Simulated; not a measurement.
# Ti2RuO6: properties of a relaxed candidate, part 3 of 4

Aim: for this structure of Ti2RuO6, see whether it has a gap, which orbitals make up the states near it and how charge is shared, tighten the relaxation and compute its phonons.

DFT PBE, scalar-relativistic, plane waves, PAW. The steps go on from the part before.

### 4 Tight relaxation for the response runs, on the response runs' mesh and smearing

input.yaml

```yaml
crystal:
  lattice:
    - [7.2058379528, -1.4864327653, 0.0058584145]
    - [7.2058379528, 1.4864327653, 0.0058584145]
    - [-0.1557289112, 0.0, 4.7811851344]
  atoms:
    - { symbol: Ti, position: [0.3410835797, 0.3410835797, 0.9872302552] }
    - { symbol: Ti, position: [0.6589164203, 0.6589164203, 0.0127697448] }
    - { symbol: Ru, position: [0.0, 0.0, 0.5], spin: 1.04 }
    - { symbol: O, position: [0.4371090109, 0.4371090109, 0.6970946981], spin: 0.14 }
    - { symbol: O, position: [0.7771157226, 0.7771157226, 0.8029760132] }
    - { symbol: O, position: [0.0995458411, 0.0995458411, 0.8012489623] }
    - { symbol: O, position: [0.9004541589, 0.9004541589, 0.1987510377] }
    - { symbol: O, position: [0.2228842774, 0.2228842774, 0.1970239868] }
    - { symbol: O, position: [0.5628909891, 0.5628909891, 0.3029053019], spin: 0.14 }
basis:
  ecutwfc: 420
kpoints:
  mp_grid: { grid: [12, 12, 8] }
hamiltonian:
  xc: pbe
scf:
  occupations: { method: gaussian, width: 0.2 }
output:
  forces: true
  stress: true
  eigenvalues: true
  populations: true
magnetization:
  spin_polarized: true
relax:
  adjacent_minimum: "off"
  f_tol: 0.001
  max_steps: 60
  cell: { stress_tol: 0.01 }
```

Started as:

```console
dft run input.yaml --threads 4 --pin off --max-ram 8192MiB --backend cpu --events-out ev --progress --plain --runs-dir out
```

What it wrote:

```text
Warning: RAYON_NUM_THREADS=4 ignored (pool sized by the plan → 4); use --threads N
basis.fft_grid_basis auto: the FFT boxes are laid along the combinations [[1, -1, 0], [0, 1, 0], [0, 0, 1]] of the cell's own vectors, 2.973, 7.358 and 4.784 Å long. The dense box has 20×50×32 points. Along the cell's own vectors, as sized, it would have 50×50×32, 2.50 times as many. Of the 4 symmetry operations that the crystal satisfies within crystal.symmetry.tolerance (time reversal apart; of a slab, those that keep its plane) the dense box along the cell's own vectors carries 4, and the one as laid loses 2 of those. basis.fft_grid_basis: typed keeps the cell's own vectors: state it where this run's energies or levels are differenced outside the engine with another run's, or held beside a run that keeps those vectors.
Engine: dft, x86_64-unknown-linux-gnu
Pseudopotentials: kind: paw
Pseudopotential: Ti, paw, valence charge 12, recommended cutoff 420 eV (normal), Ti.paw
Pseudopotential: Ru, paw, valence charge 16, recommended cutoff 420 eV (normal), Ru.paw
Pseudopotential: O, paw, valence charge 6, recommended cutoff 420 eV (normal), O.paw
Functional definition: PBE
  parameter kappa = 0.804
  parameter beta = 0.06672455060314922
  exchange = pbe_x(kappa = kappa, mu = beta*pi^2/3)
  correlation = pbe_c(beta = beta)
Crystal: 9 atoms, lattice volume = 102.425 Å³
Basis set: ecut = 420 eV, 1991 PW (Γ), FFT grids on a1−a2, a2, a3, exchange–correlation on 40×100×64 points (8 copies of the dense FFT grid, shifted against one another)
Bands: 48, of which v1, the nominal top of the filled ones, is band 38 counted from 1 (37 counted from 0)
Symmetry: 4 space group operations
Space group: C2/m (ITA 12), of the structure as read, at distance tolerance 4.7e-5 Å
Magnetic group: BNS 12.58 (UNI 65), of the structure as read, at distance tolerance 4.7e-5 Å
k-points: 320 of 1152
Non-local potential: Ti, projectors of the file, l = 0: 3, l = 1: 2, l = 2: 3, l = 3: 1
Non-local potential: Ru, projectors of the file, l = 0: 3, l = 1: 2, l = 2: 2, l = 3: 1
Non-local potential: O, projectors of the file, l = 0: 2, l = 1: 2, l = 2: 1
PAW form: soft (Blöchl's): semilocal exchange-correlation on the pseudo side does not see the compensation charge
PAW one-centre angular grid: Ti, 590 points (default); XC on 64 Gauss nodes
PAW one-centre angular grid: Ru, 590 points (default); XC on 64 Gauss nodes
PAW one-centre angular grid: O, 110 points (default); XC on 64 Gauss nodes
Initial density: superposition of atomic densities (chi_scale 0.1, normalization cell, long waves kept (reshape's long-wave potential 0.15 eV rms))
Starting moments: Σ|m| = 1.32 μB on 3 of 9 sites
Initial wavefunctions: pseudopotential atomic-orbital guess
Functional: x = pbe(κ = 0.804, μ = 0.2195149727645171), c = pbe(β = 0.06672455060314922)
SCF iter   1: F=—  HF=-14288.854995 eV  |F-HF|=—  |Δ(HF+E_count)|=         —  Δρ=7.19e-2 (↑7.19e-2 ↓6.45e-2)  dr2=5.53e1  dr2_m=7.79e-2  M=1.142 μB ∫|m|=1.154 μB  β_m=0.30  ethr=3.10e-3  ⟨swp⟩=5.3  Hψ=107915  notcnv=0
Mixer restart at iter 1: flushing history
preconditioner: auto → Kerker (q_TF=auto, 2.596 Å⁻¹)  [metal: Δε(μ)=0.000 eV  Ē_g=9.019 eV  σ=0.200 eV  W_gap=0.00  n_scr=30 (ndim 8)  ℏωp=26.5 eV  f_vac=0.027  D(μ)=7.26/eV (n_scr^D=76)]
spin=Collinear: Kerker preconditioning applied to the charge; magnetization (m = ρ↑ − ρ↓) channel mixes plain (no charge-response kernel on spin).
SCF iter   2: F=—  HF=-14286.932272 eV  |F-HF|=—  |Δ(HF+E_count)|=    1.92e0  Δρ=3.30e-2 (↑3.30e-2 ↓2.93e-2)  dr2=9.73e0  dr2_m=6.45e-2  M=1.236 μB ∫|m|=1.252 μB  β_m=0.36  ethr=3.10e-3  ⟨swp⟩=2.3  Hψ=61393  notcnv=0  defer=758
SCF iter   3: F=—  HF=-14287.234419 eV  |F-HF|=—  |Δ(HF+E_count)|=   3.02e-1  Δρ=2.10e-2 (↑2.10e-2 ↓1.78e-2)  dr2=3.15e0  dr2_m=2.65e-2  M=1.292 μB ∫|m|=1.307 μB  β_m=0.46  ethr=3.10e-3  ⟨swp⟩=2.5  Hψ=49200  notcnv=0  defer=1039
SCF iter   4: F=—  HF=-14288.172407 eV  |F-HF|=—  |Δ(HF+E_count)|=   9.38e-1  Δρ=1.10e-2 (↑1.10e-2 ↓9.41e-3)  dr2=5.69e-1  dr2_m=8.03e-3  M=1.352 μB ∫|m|=1.365 μB  β_m=0.57  ethr=3.10e-3  ⟨swp⟩=2.7  Hψ=53857  notcnv=0  defer=778
SCF iter   5: F=—  HF=-14288.239273 eV  |F-HF|=—  |Δ(HF+E_count)|=   6.69e-2  Δρ=5.12e-3 (↑5.12e-3 ↓4.94e-3)  dr2=6.27e-2  dr2_m=5.77e-3  M=1.456 μB ∫|m|=1.470 μB  β_m=0.79  ethr=7.49e-4  ⟨swp⟩=2.0  Hψ=53774  notcnv=0  defer=752
SCF iter   6: F=—  HF=-14288.312876 eV  |F-HF|=—  |Δ(HF+E_count)|=         —  Δρ=4.15e-3 (↑4.15e-3 ↓3.58e-3)  dr2=1.90e-2  dr2_m=1.07e-2  M=1.621 μB ∫|m|=1.638 μB  β_m=0.79  ethr=8.25e-5  ⟨swp⟩=2.0  Hψ=53339  notcnv=0  defer=800
Mixer restart at iter 6: flushing history
SCF iter   7: F=—  HF=-14288.312675 eV  |F-HF|=—  |Δ(HF+E_count)|=   2.02e-4  Δρ=2.00e-3 (↑2.00e-3 ↓1.85e-3)  dr2=1.04e-2  dr2_m=2.41e-3  M=1.658 μB ∫|m|=1.678 μB  β_m=0.89  ethr=2.49e-5  ⟨swp⟩=2.0  Hψ=44934  notcnv=0  defer=769
SCF iter   8: F=—  HF=-14288.314491 eV  |F-HF|=—  |Δ(HF+E_count)|=   1.82e-3  Δρ=1.50e-3 (↑1.50e-3 ↓1.40e-3)  dr2=6.86e-3  dr2_m=2.03e-4  M=1.685 μB ∫|m|=1.707 μB  β_m=0.79  ethr=1.37e-5  ⟨swp⟩=2.0  Hψ=45110  notcnv=0  defer=816
SCF iter   9: F=—  HF=-14288.313852 eV  |F-HF|=—  |Δ(HF+E_count)|=   6.39e-4  Δρ=4.47e-4 (↑3.80e-4 ↓4.47e-4)  dr2=1.17e-3  dr2_m=1.51e-5  M=1.697 μB ∫|m|=1.720 μB  β_m=0.78  ethr=9.02e-6  ⟨swp⟩=2.0  Hψ=45917  notcnv=0  defer=790
SCF iter  10: F=—  HF=-14288.313914 eV  |F-HF|=—  |Δ(HF+E_count)|=   6.21e-5  Δρ=2.45e-4 (↑2.23e-4 ↓2.45e-4)  dr2=2.96e-4  dr2_m=8.70e-6  M=1.699 μB ∫|m|=1.722 μB  β_m=0.83  ethr=1.54e-6  ⟨swp⟩=2.0  Hψ=40292  notcnv=0  defer=771
SCF iter  11: F=—  HF=-14288.313945 eV  |F-HF|=—  |Δ(HF+E_count)|=   3.05e-5  Δρ=1.78e-4 (↑1.78e-4 ↓1.76e-4)  dr2=1.16e-4  dr2_m=1.84e-6  M=1.700 μB ∫|m|=1.723 μB  β_m=0.70  ethr=3.90e-7  ⟨swp⟩=2.0  Hψ=45257  notcnv=0  defer=770
SCF iter  12: F=—  HF=-14288.313935 eV  |F-HF|=—  |Δ(HF+E_count)|=   9.47e-6  Δρ=4.01e-5 (↑2.92e-5 ↓4.01e-5)  dr2=3.12e-6  dr2_m=4.40e-7  M=1.700 μB ∫|m|=1.723 μB  β_m=0.85  ethr=1.53e-7  ⟨swp⟩=2.0  Hψ=40542  notcnv=0  defer=771
SCF iter  13: F=—  HF=-14288.313880 eV  |F-HF|=—  |Δ(HF+E_count)|=   5.56e-5  Δρ=1.39e-5 (↑9.70e-6 ↓1.39e-5)  dr2=3.96e-7  dr2_m=5.93e-8  M=1.700 μB ∫|m|=1.722 μB  β_m=0.93  ethr=4.11e-9  ⟨swp⟩=2.0  Hψ=52114  notcnv=0  defer=771
SCF iter  14: F=—  HF=-14288.313880 eV  |F-HF|=—  |Δ(HF+E_count)|=   1.84e-7  Δρ=3.61e-6 (↑3.19e-6 ↓3.61e-6)  dr2=5.60e-8  dr2_m=1.62e-9  M=1.700 μB ∫|m|=1.722 μB  β_m=0.96  ethr=5.21e-10  ⟨swp⟩=2.0  Hψ=54432  notcnv=0  defer=771
SCF iter  15: F=-14288.313880 eV  HF=-14288.313880 eV  |F-HF|=6.51e-9  |Δ(HF+E_count)|=   1.80e-8  Δρ=1.81e-6 (↑1.39e-6 ↓1.81e-6)  dr2=1.60e-8  dr2_m=2.15e-10  M=1.700 μB ∫|m|=1.722 μB  ethr=7.37e-11  ⟨swp⟩=9.3  Hψ=115157  notcnv=0
SCF 1 converged in 15 iterations: F = -14288.313880 eV  dr2 = 1.60e-8
relax step   1: F+E_penalty+E_count = -14288.31387976 eV  Δ(F+E_penalty+E_count) = +0.000e0 eV  max|allowed force component| = 2.823e-2 eV/Å  Δτ_max = 0.0000 Å  P = +0.079 GPa  Ω = 102.425 Å³  (15 SCF iters, dr2 threshold 1.00e-7 eV, accepted)
[... from here on, the SCF cycles and remarks between the steps are left out ...]
relax step   2: F+E_penalty+E_count = -14288.31391481 eV  Δ(F+E_penalty+E_count) = -3.505e-5 eV  max|allowed force component| = 2.056e-2 eV/Å  Δτ_max = 0.0009 Å  P = +0.019 GPa  Ω = 102.448 Å³  energy of the carried Pulay correction = -9.946e-5 eV  (6 SCF iters, dr2 threshold 2.35e-7 eV, accepted)
relax step   3: F+E_penalty+E_count = -14288.31402764 eV  Δ(F+E_penalty+E_count) = -1.128e-4 eV  max|allowed force component| = 8.324e-3 eV/Å  Δτ_max = 0.0016 Å  P = +0.004 GPa  Ω = 102.445 Å³  energy of the carried Pulay correction = -8.632e-5 eV  (8 SCF iters, dr2 threshold 3.12e-8 eV, accepted)
relax step   4: F+E_penalty+E_count = -14288.31400269 eV  Δ(F+E_penalty+E_count) = +2.496e-5 eV  max|allowed force component| = 8.722e-3 eV/Å  Δτ_max = 0.0004 Å  P = -0.007 GPa  Ω = 102.454 Å³  energy of the carried Pulay correction = -1.273e-4 eV  (7 SCF iters, dr2 threshold 9.81e-9 eV, accepted)
relax step   5: F+E_penalty+E_count = -14288.31402259 eV  Δ(F+E_penalty+E_count) = -1.991e-5 eV  max|allowed force component| = 4.014e-3 eV/Å  Δτ_max = 0.0015 Å  P = -0.002 GPa  Ω = 102.454 Å³  energy of the carried Pulay correction = -1.278e-4 eV  (8 SCF iters, dr2 threshold 4.75e-9 eV, accepted)
relax step   6: F+E_penalty+E_count = -14288.31405000 eV  Δ(F+E_penalty+E_count) = -2.741e-5 eV  max|allowed force component| = 1.638e-3 eV/Å  Δτ_max = 0.0013 Å  P = -0.003 GPa  Ω = 102.449 Å³  energy of the carried Pulay correction = -1.053e-4 eV  (8 SCF iters, dr2 threshold 1.01e-9 eV, accepted)
relax step   7: F+E_penalty+E_count = -14288.31403278 eV  Δ(F+E_penalty+E_count) = +1.723e-5 eV  max|allowed force component| = 3.502e-3 eV/Å  Δτ_max = 0.0011 Å  P = -0.001 GPa  Ω = 102.453 Å³  energy of the carried Pulay correction = -1.236e-4 eV  (8 SCF iters, dr2 threshold 1.68e-10 eV, accepted)
relax step   8: F+E_penalty+E_count = -14288.31403736 eV  Δ(F+E_penalty+E_count) = -4.587e-6 eV  max|allowed force component| = 1.475e-3 eV/Å  Δτ_max = 0.0001 Å  P = +0.002 GPa  Ω = 102.452 Å³  energy of the carried Pulay correction = -1.194e-4 eV  (6 SCF iters, dr2 threshold 7.67e-10 eV, accepted)
relax step   9: F+E_penalty+E_count = -14288.31403621 eV  Δ(F+E_penalty+E_count) = +1.157e-6 eV  max|allowed force component| = 2.452e-4 eV/Å  Δτ_max = 0.0001 Å  P = -0.002 GPa  Ω = 102.453 Å³  energy of the carried Pulay correction = -1.207e-4 eV  (6 SCF iters, dr2 threshold 1.36e-10 eV, accepted)
relax step  10: F+E_penalty+E_count = -14288.31412551 eV  Δ(F+E_penalty+E_count) = -8.930e-5 eV  max|allowed force component| = 2.416e-4 eV/Å  Δτ_max = 0.0000 Å  P = +0.000 GPa  Ω = 102.453 Å³  stress off target by 1.21e-2 GPa  SCF on the basis re-selected at this cell (its energy is not comparable with the rows above)  (8 SCF iters)
relax step  11: F+E_penalty+E_count = -14288.31410821 eV  Δ(F+E_penalty+E_count) = +1.730e-5 eV  max|allowed force component| = 3.977e-4 eV/Å  Δτ_max = 0.0003 Å  P = +0.001 GPa  Ω = 102.457 Å³  energy of the carried Pulay correction = -1.821e-5 eV  (8 SCF iters, dr2 threshold 3.64e-10 eV, accepted)
relax step  12: F+E_penalty+E_count = -14288.31413605 eV  Δ(F+E_penalty+E_count) = -2.784e-5 eV  max|allowed force component| = 3.983e-4 eV/Å  Δτ_max = 0.0000 Å  P = +0.002 GPa  Ω = 102.457 Å³  stress off target by 4.28e-3 GPa  SCF on the basis re-selected at this cell (its energy is not comparable with the rows above)  (7 SCF iters)
basis re-selected at this cell: Δ(F+E_penalty+E_count) = -2.784e-5 eV, ΔP = +0.000 GPa vs the last step (what re-selecting the basis moved, of the pressure what is left beyond the Pulay correction that the steps carried, after the strain that the cell walked since its last selection, with what the two solves' SCF thresholds leave and, on support functions, any second-order correction that the steps lacked; it is no measure of the basis error at this ecutwfc). This SCF's stress stands 4.28e-3 GPa from its target on what of the cell is left free (relax.cell.stress_tol is 1.00e-2 GPa) and its largest allowed force component is 3.98e-4 eV/Å (relax.f_tol is 1.00e-3 eV/Å): within both
SCF converged after 7 iterations
Magnetization: 1.7078 μB (38.8539 up, 37.1461 down)
Absolute magnetization: 1.7311 μB (∫|ρ↑−ρ↓|, with the PAW one-centre terms)
Spin contamination: 0.0086 ħ² per cell (⟨S²⟩ above its minimum at these occupations)
Per-site moments (μB) at R_I (Å): [(0.01646272608827707, 0.8020278111263613), (0.016462726088277212, 0.8020278111263608), (0.9580557215640924, 0.8230845447255384), (0.12060777791517957, 0.8192495335123787), (0.009455149359719688, 0.8020278111263613), (0.03337559865801004, 0.816825871432448), (0.03337559865800986, 0.8168258714324481), (0.009455149359719715, 0.8020278111263608), (0.12060777791517971, 0.8192495335123805)]
Free energy (F): -14288.314136 eV
Harris-Foulkes:  -14288.314136 eV  (|F-HF|=7.28e-12)
Internal energy: -14288.247470 eV  (E = F + TS)
E sigma→0 (E₀):  -14288.280803 eV
Entropy (-TS):   -0.066667 eV (-7.407 meV/atom)
Fermi energy:    9.605567 eV
--- Per-component energies (eV) ---
  E_band       = -692.915753
  E_kinetic    = 2101.209053
  E_local      = -6388.704196  (includes V_loc(G=0)·N_el)
  E_nonlocal   = 637.333032
  E_hartree    = 2385.081296
  E_xc         = -826.452122
  E_vxc        = -1045.669796  (∫ρ·V_xc dr)
  E_paw        = -6497.955400  (= ΣΔE_a)
  E_vpaw       = -767.261455  (= ΣTr[D̂ρ^β])
  E_aug_tail   = 0.015055  (compensation charges beyond the density's cutoff)
  E_ewald      = -5698.774188
  E_smearing   = -0.066667  (= −TS)
  E_closure    = -0.000000  (closes the sum)
  Σ components = -14288.314136   (vs F -14288.314136, Δ=0.00e0)
--- Forces (eV/Å), atoms counted from 1 ---
  atom   1  Ti    -0.00039832     0.00000000    -0.00021071
  atom   2  Ti     0.00039832     0.00000000     0.00021071
  atom   3  Ru     0.00000000     0.00000000     0.00000000
  atom   4  O      0.00006866     0.00000000     0.00036740
  atom   5  O     -0.00020439     0.00000000     0.00029645
  atom   6  O     -0.00012326     0.00000000     0.00038345
  atom   7  O      0.00012326     0.00000000    -0.00038345
  atom   8  O      0.00020439     0.00000000    -0.00029645
  atom   9  O     -0.00006866     0.00000000    -0.00036740
  max |Σ_I F_I| component: 5.42e-20 eV/Å
--- Stress (GPa, compression-positive) ---
        0.001067       0.000000      -0.000442
        0.000000      -0.000757       0.000000
       -0.000442       0.000000       0.004221
  P = ⅓ Tr σ = 0.0015 GPa (0.015 kbar)
--- Band table (eV; the first three rows and the last of 640) ---
  k-point 0 ↑: bands = ["-64.6806", "-48.1621", "-48.1301", "-34.7205", "-34.6606", "-34.5342", "-24.5778", "-24.4179", "-24.3535", "-24.2932", "-24.2812", "-24.2313", "-9.8343", "-8.9513", "-8.7243", "-8.5242", "-8.1798", "-7.7983", "2.2037", "2.9819", "3.2401", "3.4887", "3.7429", "4.5153", "4.8376", "4.9310", "5.0435", "5.4550", "5.7921", "6.1504", "6.3391", "7.0722", "7.6169", "7.6568", "7.8211", "7.8384", "7.9083", "8.4997", "9.2833", "10.8930", "10.9250", "11.2766", "11.6785", "11.9570", "12.0403", "12.6610", "13.3401", "14.0666"]
[... 3 lines left out ...]
--- Relaxed structure (10 steps of the walk, 10 accepted, 2 SCFs on fresh bases) ---
  F+E_penalty+E_count = -14288.31413605 eV   max|allowed force component| = 3.983e-4 eV/Å   (the final SCF, on the basis selected at the relaxed cell)
  cell:  # Å, volume = 102.4565 Å³
    - [7.201883006771755, -1.4874467591013407, 0.0029345258008735284]
    - [7.201883006771755, 1.4874467591013407, 0.0029345258008735284]
    - [-0.15758420698975, -8.750778138389016e-34, 4.782073953615561]
  atoms:
    - { symbol: Ti, position: [0.34119484196747635, 0.34119484196747635, 0.986446201353883] }
    - { symbol: Ti, position: [0.6588051580325237, 0.6588051580325237, 0.013553798646116652] }
    - { symbol: Ru, position: [-8.673617379884035e-19, -8.673617379884035e-19, 0.4999999999999999] }
    - { symbol: O, position: [0.4369484296463078, 0.4369484296463078, 0.6970012342042717] }
    - { symbol: O, position: [0.7771449217669707, 0.7771449217669707, 0.8031237758348004] }
    - { symbol: O, position: [0.0993801986540491, 0.0993801986540491, 0.8011760763058051] }
    - { symbol: O, position: [0.9006198013459507, 0.9006198013459507, 0.19882392369419466] }
    - { symbol: O, position: [0.2228550782330289, 0.2228550782330289, 0.19687622416519943] }
    - { symbol: O, position: [0.563051570353692, 0.563051570353692, 0.3029987657957284] }
--- Löwdin populations: 9 sites ---
  site symbol       q [e]    m [muB]
     0     Ti     10.6616     0.0316
     1     Ti     10.6616     0.0316
     2     Ru     14.6635     1.2303
     3      O      6.6096     0.1465
     4      O      6.6070     0.0110
     5      O      6.6515     0.0414
     6      O      6.6515     0.0414
     7      O      6.6070     0.0110
     8      O      6.6096     0.1465
  spilling = 0.003644 (of n_electrons = 76.000000)
```

Wall time 15 min (4 threads of Intel Xeon at 2.70GHz, shared host); peak memory 2.2 GiB.

The steps of the relaxation:

```csv
step,energy from step 1 (eV/cell),largest force component (eV/Å),pressure (GPa),volume (Å³)
1,0.0000,0.0282,0.08,102.43
2,0.0000,0.0206,0.02,102.45
3,-0.0001,0.0083,0.00,102.44
4,-0.0001,0.0087,-0.01,102.45
5,-0.0001,0.0040,0.00,102.45
6,-0.0002,0.0016,0.00,102.45
7,-0.0002,0.0035,0.00,102.45
8,-0.0002,0.0015,0.00,102.45
9,-0.0002,0.0002,0.00,102.45
10,-0.0002,0.0002,0.00,102.45
11,-0.0002,0.0004,0.00,102.46
12,-0.0003,0.0004,0.00,102.46
```

Step 1 is the start. Steps 10, 12 each repeat the geometry before them on a plane-wave basis chosen anew, so the energy can jump there without any move.

Lengths and angles in the start's conventional setting:

|  | before | after | change |
| --- | --- | --- | --- |
| a (Å) | 14.412 | 14.404 | -0.1 % |
| b (Å) | 2.973 | 2.975 | +0.1 % |
| c (Å) | 4.784 | 4.785 | 0.0 % |
| β (°) | 91.82 | 91.86 | 0.0 % |
| volume (Å³/atom) | 11.38 | 11.38 | 0.0 % |
| shortest distance (Å) | 1.945 | 1.944 | -0.1 % |
| space group (0.01 Å) | C2/m | C2/m | same |

The run keeps the 4 symmetry operations of the start, so it could not have lowered the symmetry.

Site by site:

| atom | moment in the atom's sphere (μB) | Löwdin electrons |
| --- | --- | --- |
| Ti1 | 0.02 | 10.66 |
| Ti2 | 0.02 | 10.66 |
| Ru3 | 0.96 | 14.66 |
| O4 | 0.12 | 6.61 |
| O5 | 0.01 | 6.61 |
| O6 | 0.03 | 6.65 |
| O7 | 0.03 | 6.65 |
| O8 | 0.01 | 6.61 |
| O9 | 0.12 | 6.61 |

The Löwdin counts miss 0.28 of the 76 electrons, which the atomic orbitals do not span, so they are no charges.

[end of part 3 of 4]
